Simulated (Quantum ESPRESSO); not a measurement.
## MoPd: phonons with PBEsol

MoPd:

```xyz
2
Lattice="1.3877 0.8012 4.6448 -1.3877 0.8012 4.6448 0.0000 -1.6023 4.6448" Properties=species:S:1:pos:R:3 pbc="T T T"
Pd    0.0000    0.0000    6.9672
Mo    0.0000    0.0000    0.0000
```

The cell comes from a database or a generator and needn't be the stable form of this composition.

| Property | Result |
| --- | --- |
| Program | Quantum ESPRESSO 7.5 |
| Task | phonons |
| Functional | PBEsol |
| Potentials or basis | GBRV 1.5 PBEsol |
| Cutoff | 612 eV |
| Density cutoff | 4898 eV |
| k mesh | 9 × 9 × 9 |
| Occupations | cold, width 0.2 eV |
| Spin | no spin polarisation |
| Mixing beta | 0.5 |
| Most SCF iterations | 120 |
| SCF threshold | 4e-10 Ry |

- Relaxed volume: 14.78 Å³/atom
- Relaxed cell: a = 4.845 Å, b = 4.845 Å, c = 4.845 Å, α = 32.71°, β = 32.71°, γ = 32.71°
- Space group after relaxing (to 0.05 Å): R-3m (No. 166)
- Pressure after relaxing: 0.0 GPa
- Band gap on the k mesh: none (metal or under the smearing width)
- Highest phonon frequency at Γ: 205 cm⁻¹

Step by step:
```csv
step,energy change (eV),largest force (eV/Å),pressure (GPa),volume (Å³)
1,0.0000,0.0000,-10.59,30.98
2,-0.0483,0.0000,1.87,29.34
3,-0.0496,0.0000,-0.17,29.58
4,-0.0496,0.0000,-0.01,29.56
5,-0.0496,0.0000,0.01,29.55
6,-0.0496,0.0000,0.00,29.56
```

Final structure:
```
Pd Mo
1.0
     1.36456    0.78783    4.58214
    -1.36456    0.78783    4.58214
     0.00000   -1.57566    4.58214
Pd Mo
1 1
Direct
  0.50000 0.50000 0.50000
  0.00000 0.00000 0.00000
```

Levels at points of the mesh, in eV from the Fermi level:
```tsv
k point	band 12	band 13	band 14	band 15	band 16	band 17	band 18	band 19
(0.00, 0.00, 0.00)	-2.72	-2.43	-2.43	-0.08	-0.08	0.50	2.74	2.74
```

Phonon frequencies in cm⁻¹ (negative: imaginary):
```csv
q point,frequencies
"(0.000, 0.000, 0.000)",-3 -3 -2 103 103 205
```

Optical modes at Γ, degenerate ones joined:
```
cm⁻¹  components  symmetry  active in
 103           2        Eu         IR
 205           1       A2u         IR
```

Wall time 15 min on 1 thread of Intel(R) Xeon(R) 6975P-C (Granite Rapids) (shared host), peak memory 0.16 GiB.
